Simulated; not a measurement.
This script for cell relaxations under several functionals of NbSN, space group P4/nmm with the program, Python API holds a mistake.

`nbsn.py`
```python
'''Relaxed cell of NbSN under several functionals.'''

import dft as az
import numpy as np
from pymatgen.core import Lattice, Structure
from pymatgen.io.ase import AseAtomsAdaptor

def edges_and_angles(cell):
    cell = np.asarray(cell)
    a, b, c = np.linalg.norm(cell, axis=1)
    cosines = cell[1] @ cell[2] / (b * c), cell[0] @ cell[2] / (a * c), cell[0] @ cell[1] / (a * b)
    return (a, b, c, *np.degrees(np.arccos(cosines)))

pmg_structure = Structure(
    Lattice([(3.592176, 0.0, 0.0), (0.0, 3.592176, 0.0), (0.0, 0.0, 6.122316)]),
    ['Nb', 'Nb', 'S', 'S', 'N', 'N'],
    [
        (0.5, 0.0, 0.186082),
        (0.0, 0.5, 0.813918),
        (0.5, 0.0, 0.61646),
        (0.0, 0.5, 0.38354),
        (0.5, 0.5, 0.0),
        (0.0, 0.0, 0.0),
    ],
)
xtal = az.Crystal.from_ase(AseAtomsAdaptor.get_atoms(pmg_structure))

job = (
    xtal.calculation()
    .basis(420)
    .kpoints(6, 6, 4)  # the mesh must be finer for metals
    .occupations(az.OccupationsMethod.FIXED)
    .relax(cell=True, force_tolerance=0.005)
)

levels = [('r2scan', 'none'), ('pbe', 'none'), ('revpbe', 'd3bj'), ('rpbe', 'none')]
print('level            a       b       c    alpha   beta  gamma  V/atom  steps')
for name, dispersion in levels:
    seen = []
    run = job.functional(name, dispersion=dispersion).session().plan()
    res = run.execute(on_event=lambda e: seen.append(e) if e['event'] == 'relax_step' else None)
    cell = res.lattice.cell_ang
    label = name if dispersion == 'none' else f'{name}+{dispersion}'
    print('{:13s} {:7.4f} {:7.4f} {:7.4f} {:6.2f} {:6.2f} {:6.2f}'.format(label, *edges_and_angles(cell)), f'{abs(np.linalg.det(cell)) / len(res.lattice.sites):7.3f} {len(seen):5d}')
```

```console
$ python nbsn.py
level            a       b       c    alpha   beta  gamma  V/atom  steps
DeckWarning: basis.ecutwfc = 420 eV is below the records' recommended 500 eV, and the density's cutoff is lower with it unless basis.ecutrho_ratio is high enough to keep the records' density cutoff: compare with a run at a higher cutoff
RunWarning: iter 2: σ=0 fill of 24 bands saw a band overlap (occupied 14.0625 eV > unoccupied 14.0174 eV) — on an unconverged iterate often a transient of an unconverged empty band; one that stands at the close is told there (band_overlap_at_count); if the run fails to converge, the spectrum is likely genuinely metallic at σ=0 — use a smearing of finite width or the tetrahedron method (which not every kind of run takes: see the entry of scf.occupations.method in the input reference), with at least one empty band (raise scf.n_extra_bands, or leave it out; where the count is already the smallest k-point's plane-wave count, raise basis.ecutwfc first)
RunWarning: a fill by count may have filled part of one level: at k-index 0 the highest filled band, 14.503692 eV, and the lowest empty band, 14.503692 eV, stand 3.553e-15 eV apart, within the solve's uncertainty, 7.746e-6 eV. If they are one level, whatever splits it, however little, can move the result. A smearing (`scf.occupations.method` with a `width`) well over the split that the run's distortions make, where the deck can take one, can fill the level evenly. On an open shell (a free atom, a radical) an even fill, a smearing's or one that the run's symmetry operations hold, can lie tenths of an eV above a state that splits the level, and an energy difference taken against it is then off by as much. To look for that state on an open shell, re-run with `crystal.symmetry.detect: false`, without `crystal.symmetry.time_reversal: true` (on a non-collinear deck from a starting moment too), where the deck allows it, and compare the energies; that run can end on one of several states, or fail to converge. If the gap is true, a tighter SCF threshold (`scf.convergence.dr2_threshold`, or `saddle.dr2_threshold`, `phonons.dr2_threshold` by `fd` or `hamiltonian.hubbard.lr.dr2_threshold` [...]
RunWarning: the bands overlap at the fill by count (24 filled at each k-point of a channel): the highest filled level, 14.503692 eV at k-index 0, stands 0.0663 eV over the lowest empty one, 14.437355 eV at k-index 1, so that a fill of the lowest levels lies lower and no gap is reported. A metal, or a carrier in a host's bands, wants a smearing of finite width or the tetrahedron method (`scf.occupations.method`). A defect's level that its images broaden is meant whole, and this fill is then the right one; a shifted mesh or single k-points narrow the overlap
r2scan         3.5631  3.5631  6.0860  90.00  90.00  90.00  12.878     7
Traceback (most recent call last):
  File "nbsn.py", line 41, in <module>
    res = run.execute(on_event=lambda e: seen.append(e) if e['event'] == 'relax_step' else None)
dft.NonConvergedError: did not converge after 100 iterations: dr2 = 1.46e-3 (threshold 6.00e-7), under the density mixer `msr1`, which `scf.mixing.algorithm: auto` chose by the deck's other keys (type `scf.mixing.algorithm: msr1` to keep it); at k-index 1, counted from 0 in this SCF's own list of k-points, the highest band that the last eigensolve's fill by count filled, 14.238237 eV, and the lowest that it left empty, 14.238237 eV, lay 1.535e-10 eV apart, the closest at any k-point: where those lie closer than the levels still move from one iteration to the next, and no symmetry of the run holds them equal, such a fill need not settle, and opposed starting moments at zero total moment, or else a narrow smearing, may settle it (`scf.occupations.method`, Limitations, in the input reference); raise `scf.max_iter`, which need not help a stalled SCF, or adjust the mixing (`scf.mixing`) or, under a smearing, its width (`scf.occupations.width`, in either direction: another width is another result); this SCF holds its density and magnetisation to the symmetry operations that it keeps, and cannot end on a state that breaks one of them: if the state sought breaks one, re-run with [...]
The last result that the run could keep is in <dir> where next_state_free_energy_ev on a file's second line is a number, the run has left its state, where lower_state_in_no_save there is true it has gone on to a lower one that no save has, where lower_state_not_kept there is true it has shown a lower one that it does not keep, where withdrawn there is true it has taken that telling back, where relaxation_convergence_pending there is true the relaxation had not been seen to end on it, where checkpoint_pending there is true a resume need not go on from it, and where ended_on there is non_converged, with further_exchange_loops ahead (goes_on_to, as later_telling there has it, where it stands), the run gives no result, that one neither; one whose goes_on_to is unconverged_end is of a structure not shown to be relaxed.
$ echo $?
1
```
(Warnings from the package without file and line, shortened, repeats left out.)

Find the fault and give the corrected script.

The fault: fixed occupations, though the bands overlap at this level of theory. The correction:

```diff
--- before
+++ after
@@ -31,3 +31,3 @@
     .kpoints(6, 6, 4)  # the mesh must be finer for metals
-    .occupations(az.OccupationsMethod.FIXED)
+    .occupations('fermi_dirac', width=0.05)
     .relax(cell=True, force_tolerance=0.005)
```

After the fix:

Output of `python nbsn.py`:
```text
level            a       b       c    alpha   beta  gamma  V/atom  steps
DeckWarning: basis.ecutwfc = 420 eV is below the records' recommended 500 eV, and the density's cutoff is lower with it unless basis.ecutrho_ratio is high enough to keep the records' density cutoff: compare with a run at a higher cutoff
r2scan         3.5644  3.5644  6.0821  90.00  90.00  90.00  12.879     7
pbe            3.5758  3.5758  6.0895  90.00  90.00  90.00  12.977     7
revpbe+d3bj    3.5210  3.5210  6.0157  90.00  90.00  90.00  12.430     9
rpbe           3.5971  3.5971  6.1202  90.00  90.00  90.00  13.199     6
```
(Warnings from the package without file and line.)

The cutoff lies under the one recommended for these potentials in some of the runs. No spin polarisation was allowed. Dispersion corrections can be off by several per cent in the lattices of metals, and by several GPa in the pressure at a fixed cell. The mesh is modest for a metal, so energies can be off by several to tens of meV an atom and pressures by half a GPa or more; differences at equal mesh fare better. The structure comes from a database of computed cells and needn't be a stable or known phase. Hardware and time: 97 s on 1 thread of Intel(R) Xeon(R) Platinum 8488C (Sapphire Rapids) (shared host), peak memory 0.66 GiB.
